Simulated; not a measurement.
**MgRh: energies, forces and stress near the listed structure**

How do energy, forces, pressure and gap of MgRh change under further strains and shifts, swapped elements, distortions that keep the symmetry, other functionals? Each case is one self-consistent run.

Computed with an electronic-structure code (DFT PBE, scalar-relativistic, plane waves, PAW, unless a step's input says otherwise).

1 further run of the same task is left out (set aside as unsound or not needed).

### 1 The structure to begin with

Symmetry: Pm-3m, No. 221, cubic system. The conventional cell has a = 3.099 Å, b = 3.099 Å, c = 3.099 Å, α = 90.00°, β = 90.00°, γ = 90.00°. Around Mg (site symmetry m-3m) lie 8 Rh at 2.68 Å. Around Rh (site symmetry m-3m) lie 8 Mg at 2.68 Å.

Structure file:

```
CELL_PARAMETERS angstrom
3.09920 0.00000 0.00000
0.00000 3.09920 0.00000
0.00000 0.00000 3.09920
ATOMIC_POSITIONS crystal
Mg 0.00000 0.00000 0.00000
Rh 0.50000 0.50000 0.50000
```

The structure comes from the Crystallography Open Database.

### 2 Substitution of an element: Rh → Pd, first probe

What differs from the listed cell: Pd takes all sites of Rh, and lengths are scaled by 0.994 as a first guess of the size; strain xx, yy, zz, yz, xz, xy = +0.0, +0.0, +0.0, +0.0, +0.0, +0.0 %.

The input, input.yaml:

```yaml
crystal:
  lattice:
    - [3.079949697, 0.0, 0.0]
    - [0.0, 3.079949697, 0.0]
    - [0.0, 0.0, 3.079949697]
  atoms:
    - { symbol: Mg, position: [0.0, 0.0, 0.0] }
    - { symbol: Pd, position: [0.5, 0.5, 0.5] }
basis:
  ecutwfc: 420
kpoints:
  mp_grid: { grid: [6, 6, 6] }
hamiltonian:
  xc: pbe
scf:
  occupations: { method: gaussian, width: 0.1 }
output:
  forces: true
  stress: true
  eigenvalues: true
```

Launch:

```bash
> dft run input.yaml --threads 1 --pin off --max-ram 1331MiB --backend cpu --events-out ev --progress --plain --runs-dir out
```

Output, shortened:

```text
[...]
SCF converged after 6 iterations
Free energy (F): -8897.939446 eV
[...]
E sigma→0 (E₀):  -8897.934322 eV
Entropy (-TS):   -0.010246 eV (-5.123 meV/atom)
Fermi energy:    15.029366 eV
[...]
--- Forces (eV/Å), atoms counted from 1 ---
  atom   1  Mg    -0.00000000     0.00000000     0.00000000
  atom   2  Pd     0.00000000    -0.00000000    -0.00000000
[...]
--- Stress (GPa, compression-positive) ---
       12.750608       0.000000       0.000000
        0.000000      12.750608       0.000000
        0.000000       0.000000      12.750608
  P = ⅓ Tr σ = 12.7506 GPa (127.506 kbar)
--- Band table (eV; the first three rows and the last of 20) ---
  k-point 0: bands = ["-69.5211", "-59.8266", "-35.2428", "-35.2428", "-35.2428", "-26.5699", "-26.5699", "-26.5699", "7.0260", "10.6531", "10.6531", "12.9008", "12.9008", "12.9008", "22.5056", "22.5056", "22.5056", "25.2953"]
[...]
```

Wall time 1.7 s (1 thread of an x86-64 CPU, shared host); peak memory 0.29 GiB.

### 3 One element swapped: Rh → Pd

Edit input.yaml of step 2 so:

```diff
@@ -11,3 +11,3 @@
 kpoints:
-  mp_grid: { grid: [6, 6, 6] }
+  mp_grid: { grid: [14, 14, 14] }
 hamiltonian:
@@ -20 +20,2 @@
   eigenvalues: true
+  populations: true
```

Launch:

```bash
> dft run input.yaml --threads 1 --pin off --max-ram 1331MiB --backend cpu --events-out ev --progress --plain --runs-dir out
```

Output, shortened:

```text
Warning: RAYON_NUM_THREADS=1 ignored (pool sized by the plan → 1); use --threads N
[...]
Pseudopotentials: kind: paw
Pseudopotential: Mg, paw, valence charge 10, recommended cutoff 420 eV (normal), Mg.paw
Pseudopotential: Pd, paw, valence charge 18, recommended cutoff 420 eV (normal), Pd.paw
Functional definition: PBE
[...]
Crystal: 2 atoms, lattice volume = 29.217 Å³
Basis set: ecut = 420 eV, 587 PW (Γ), exchange–correlation on 48×48×48 points (8 copies of the dense FFT grid, shifted against one another)
Bands: 18, of which v1, the nominal top of the filled ones, is band 14 counted from 1 (13 counted from 0)
Symmetry: 48 space group operations
Space group: Pm-3m (ITA 221), of the structure as read, at distance tolerance 3.1e-5 Å
k-points: 120 of 2744
[...]
SCF iter   1: F=—  HF=-8897.994993 eV  |F-HF|=—  |Δ(HF+E_count)|=         —  Δρ=1.11e-3  dr2=2.46e-4  ethr=1.77e-3  ⟨swp⟩=5.1  Hψ=10331  notcnv=0
[...]
SCF converged after 6 iterations
Free energy (F): -8897.995200 eV
[...]
E sigma→0 (E₀):  -8897.994020 eV
Entropy (-TS):   -0.002358 eV (-1.179 meV/atom)
Fermi energy:    15.151052 eV
[...]
--- Forces (eV/Å), atoms counted from 1 ---
  atom   1  Mg    -0.00000000    -0.00000000    -0.00000000
  atom   2  Pd     0.00000000    -0.00000000    -0.00000000
[...]
--- Stress (GPa, compression-positive) ---
       11.994356      -0.000000      -0.000000
        0.000000      11.994356       0.000000
        0.000000       0.000000      11.994356
  P = ⅓ Tr σ = 11.9944 GPa (119.944 kbar)
--- Band table (eV; the first three rows and the last of 120) ---
  k-point 0: bands = ["-69.5551", "-59.8373", "-35.2742", "-35.2742", "-35.2742", "-26.5808", "-26.5808", "-26.5808", "7.0255", "10.6345", "10.6345", "12.8801", "12.8801", "12.8801", "22.5050", "22.5050", "22.5050", "25.2911"]
[...]
--- Löwdin populations: 2 sites ---
  site symbol       q [e]
     0     Mg      9.4647
     1     Pd     17.7416
  spilling = 0.028348 (of n_electrons = 28.000000)
```

Run time: 6.9 s. Hardware: 1 thread of an x86-64 CPU, shared host; peak memory 0.35 GiB.

Per atom:

```tsv
atom	Löwdin electrons
Mg1	9.46
Pd2	17.74
```

The Löwdin counts miss 0.79 of the 28 electrons, which the atomic orbitals do not span, so they are no charges.

### 4 Variant: mp_grid.grid [7, 7, 7]

Edit input.yaml of step 3 so:

```diff
@@ -11,3 +11,3 @@
 kpoints:
-  mp_grid: { grid: [14, 14, 14] }
+  mp_grid: { grid: [7, 7, 7] }
 hamiltonian:
@@ -18,4 +18,3 @@
   forces: true
+  eigenvalues: true
   stress: true
-  eigenvalues: true
-  populations: true
```

Launch:

```bash
> dft run input.yaml --threads 1 --pin off --max-ram 1331MiB --backend cpu --events-out ev --progress --plain --runs-dir out
```

Output, shortened:

```text
Warning: RAYON_NUM_THREADS=1 ignored (pool sized by the plan → 1); use --threads N
[...]
Pseudopotentials: kind: paw
Pseudopotential: Mg, paw, valence charge 10, recommended cutoff 420 eV (normal), Mg.paw
Pseudopotential: Pd, paw, valence charge 18, recommended cutoff 420 eV (normal), Pd.paw
Functional definition: PBE
[...]
Crystal: 2 atoms, lattice volume = 29.217 Å³
Basis set: ecut = 420 eV, 587 PW (Γ), exchange–correlation on 48×48×48 points (8 copies of the dense FFT grid, shifted against one another)
Bands: 18, of which v1, the nominal top of the filled ones, is band 14 counted from 1 (13 counted from 0)
Symmetry: 48 space group operations
Space group: Pm-3m (ITA 221), of the structure as read, at distance tolerance 3.1e-5 Å
k-points: 20 of 343
[...]
SCF iter   1: F=—  HF=-8897.985399 eV  |F-HF|=—  |Δ(HF+E_count)|=         —  Δρ=1.09e-3  dr2=1.93e-4  ethr=1.77e-3  ⟨swp⟩=5.0  Hψ=1705  notcnv=0
[...]
SCF iter   6: F=-8897.985941 eV  HF=-8897.985941 eV  |F-HF|=7.49e-10  |Δ(HF+E_count)|=   6.92e-9  Δρ=2.01e-6  dr2=8.52e-10  ethr=1.46e-10  ⟨swp⟩=2.1  Hψ=1131  notcnv=0
[...]
SCF converged after 6 iterations
Free energy (F): -8897.985941 eV
[...]
E sigma→0 (E₀):  -8897.983081 eV
Entropy (-TS):   -0.005720 eV (-2.860 meV/atom)
Fermi energy:    15.392629 eV
[...]
--- Forces (eV/Å), atoms counted from 1 ---
  atom   1  Mg    -0.00000000    -0.00000000     0.00000000
  atom   2  Pd     0.00000000    -0.00000000    -0.00000000
[...]
--- Stress (GPa, compression-positive) ---
       12.249140       0.000000       0.000000
       -0.000000      12.249140       0.000000
       -0.000000       0.000000      12.249140
  P = ⅓ Tr σ = 12.2491 GPa (122.491 kbar)
--- Band table (eV; the first three rows and the last of 20) ---
  k-point 0: bands = ["-69.5422", "-59.8365", "-35.2620", "-35.2620", "-35.2620", "-26.5800", "-26.5800", "-26.5800", "7.0259", "10.6422", "10.6422", "12.8888", "12.8888", "12.8888", "22.5050", "22.5050", "22.5050", "25.2930"]
[...]
```

Wall time 1.6 s (1 thread of an x86-64 CPU, shared host); peak memory 0.29 GiB.

```tsv
run	ending	energy change	pressure (GPa)	gap (eV)	force (eV/Å)	cycles	time
step 3	converged	0	12.0	0.00	0.00	6	6.9 s
variant	converged	+4.6 meV/atom	12.2	0.00	0.00	6	1.6 s
```

Changing the k-point mesh moves the energy by +4.6 meV/atom. The energy is not variational in the mesh, so the sign tells nothing. Cost: 1.6 s against 6.9 s. The variant is not converged in its settings.

### 5 A change within the space group

Against the listed cell: strain xx, yy, zz, yz, xz, xy = +4.4, +4.4, +4.4, +0.0, +0.0, +0.0 %.

The input, input.yaml:

```yaml
crystal:
  lattice:
    - [3.234666032, 0.0, 0.0]
    - [0.0, 3.234666032, 0.0]
    - [0.0, 0.0, 3.234666032]
  atoms:
    - { symbol: Mg, position: [0.0, 0.0, 0.0] }
    - { symbol: Rh, position: [0.5, 0.5, 0.5] }
basis:
  ecutwfc: 420
kpoints:
  mp_grid: { grid: [14, 14, 14] }
hamiltonian:
  xc: pbe
scf:
  occupations: { method: gaussian, width: 0.1 }
output:
  forces: true
  stress: true
  eigenvalues: true
```

Launch:

```bash
> dft run input.yaml --threads 1 --pin off --max-ram 1331MiB --backend cpu --events-out ev --progress --plain --runs-dir out
```

Output, shortened:

```text
Warning: RAYON_NUM_THREADS=1 ignored (pool sized by the plan → 1); use --threads N
[...]
Pseudopotentials: kind: paw
Pseudopotential: Mg, paw, valence charge 10, recommended cutoff 420 eV (normal), Mg.paw
Pseudopotential: Rh, paw, valence charge 17, recommended cutoff 420 eV (normal), Rh.paw
Functional definition: PBE
[...]
Crystal: 2 atoms, lattice volume = 33.845 Å³
Basis set: ecut = 420 eV, 691 PW (Γ), exchange–correlation on 48×48×48 points (8 copies of the dense FFT grid, shifted against one another)
Bands: 18, of which v1, the nominal top of the filled ones, is band 14 counted from 1 (13 counted from 0)
Symmetry: 48 space group operations
Space group: Pm-3m (ITA 221), of the structure as read, at distance tolerance 3.2e-5 Å
k-points: 120 of 2744
[...]
SCF iter   1: F=—  HF=-8327.453991 eV  |F-HF|=—  |Δ(HF+E_count)|=         —  Δρ=4.07e-3  dr2=2.89e-3  ethr=1.77e-3  ⟨swp⟩=5.0  Hψ=9367  notcnv=0
[...]
SCF iter   6: F=-8327.454658 eV  HF=-8327.454658 eV  |F-HF|=1.26e-9  |Δ(HF+E_count)|=   4.57e-8  Δρ=2.91e-6  dr2=2.67e-9  ethr=3.70e-10  ⟨swp⟩=5.5  Hψ=7992  notcnv=0
[...]
SCF converged after 6 iterations
Free energy (F): -8327.454658 eV
[...]
E sigma→0 (E₀):  -8327.451216 eV
Entropy (-TS):   -0.006883 eV (-3.442 meV/atom)
Fermi energy:    11.768415 eV
[...]
--- Forces (eV/Å), atoms counted from 1 ---
  atom   1  Mg    -0.00000000    -0.00000000     0.00000000
  atom   2  Rh     0.00000000    -0.00000000     0.00000000
[...]
--- Stress (GPa, compression-positive) ---
       -9.658190       0.000000       0.000000
       -0.000000      -9.658190       0.000000
        0.000000       0.000000      -9.658190
  P = ⅓ Tr σ = -9.6582 GPa (-96.582 kbar)
--- Band table (eV; the first three rows and the last of 120) ---
  k-point 0: bands = ["-65.3437", "-62.5262", "-33.2403", "-33.2403", "-33.2403", "-29.2743", "-29.2743", "-29.2743", "5.3941", "9.4253", "9.4253", "11.6113", "11.6113", "11.6113", "19.4092", "19.4092", "19.4092", "22.4317"]
[...]
```

It took 5.7 s on 1 thread of an x86-64 CPU, shared host; peak memory 0.36 GiB.

### 6 Changing settings: pseudopotentials.kind nc, pseudopotentials.accuracy standard, ecutwfc left out

Edit input.yaml of step 5 so:

```diff
@@ -8,4 +8,2 @@
     - { symbol: Rh, position: [0.5, 0.5, 0.5] }
-basis:
-  ecutwfc: 420
 kpoints:
@@ -14,2 +12,3 @@
   xc: pbe
+  pseudopotentials: { kind: nc, accuracy: standard }
 scf:
@@ -18,3 +17,3 @@
   forces: true
+  eigenvalues: true
   stress: true
-  eigenvalues: true
```

Launch:

```bash
> dft run input.yaml --threads 1 --pin off --max-ram 1331MiB --backend cpu --events-out ev --progress --plain --runs-dir out
```

Output, shortened:

```text
Warning: RAYON_NUM_THREADS=1 ignored (pool sized by the plan → 1); use --threads N
[...]
Pseudopotentials: kind: nc
Pseudopotential: Mg, nc, valence charge 10, recommended cutoff 1142.878222 eV (normal), Mg.nc.paw (PseudoDojo's, or run here from an input of PseudoDojo's; its table is named by hamiltonian.pseudopotentials.accuracy)
Pseudopotential: Rh, nc, valence charge 17, recommended cutoff 1197.300995 eV (normal), Rh.nc.paw (PseudoDojo's, or run here from an input of PseudoDojo's; its table is named by hamiltonian.pseudopotentials.accuracy)
Functional definition: PBE
[...]
Crystal: 2 atoms, lattice volume = 33.845 Å³
Basis set: ecut = 1197.300995 eV, 3191 PW (Γ), exchange–correlation on 80×80×80 points (8 copies of the dense FFT grid, shifted against one another)
Bands: 18, of which v1, the nominal top of the filled ones, is band 14 counted from 1 (13 counted from 0)
Symmetry: 48 space group operations
[...]
SCF iter   7: F=-4808.617445 eV  HF=-4808.617445 eV  |F-HF|=1.85e-8  |Δ(HF+E_count)|=   1.84e-7  Δρ=1.03e-5  dr2=2.41e-8  ethr=3.70e-10  ⟨swp⟩=9.7  Hψ=12478  notcnv=0
[...]
SCF converged after 7 iterations
Free energy (F): -4808.617445 eV
[...]
E sigma→0 (E₀):  -4808.613962 eV
Entropy (-TS):   -0.006965 eV (-3.483 meV/atom)
Fermi energy:    11.845765 eV
[...]
--- Forces (eV/Å), atoms counted from 1 ---
  atom   1  Mg    -0.00000000     0.00000000    -0.00000000
  atom   2  Rh     0.00000000     0.00000000     0.00000000
[...]
--- Stress (GPa, compression-positive) ---
       -9.574314       0.000000       0.000000
        0.000000      -9.574314       0.000000
       -0.000000       0.000000      -9.574314
  P = ⅓ Tr σ = -9.5743 GPa (-95.743 kbar)
--- Band table (eV; the first three rows and the last of 120) ---
  k-point 0: bands = ["-65.3026", "-62.4946", "-33.1917", "-33.1917", "-33.1917", "-29.2708", "-29.2708", "-29.2708", "5.4693", "9.5035", "9.5035", "11.6927", "11.6927", "11.6927", "19.4899", "19.4899", "19.4899", "22.5659"]
[...]
```

It took 21 s on 1 thread of an x86-64 CPU, shared host; peak memory 0.49 GiB.

```tsv
run	ending	energy change	pressure (GPa)	gap (eV)	force (eV/Å)	cycles	time
step 5	converged	-	-9.7	0.00	0.00	6	5.7 s
variant	converged	not comparable	-9.6	0.00	0.00	7	21 s
```

Total energies don't compare across a change of potentials; pressure, gap, moments and forces, where computed, barely move. Cost: 7 SCF cycles against 6, 21 s against 5.7 s.

(Continued in part 2 of 2.)
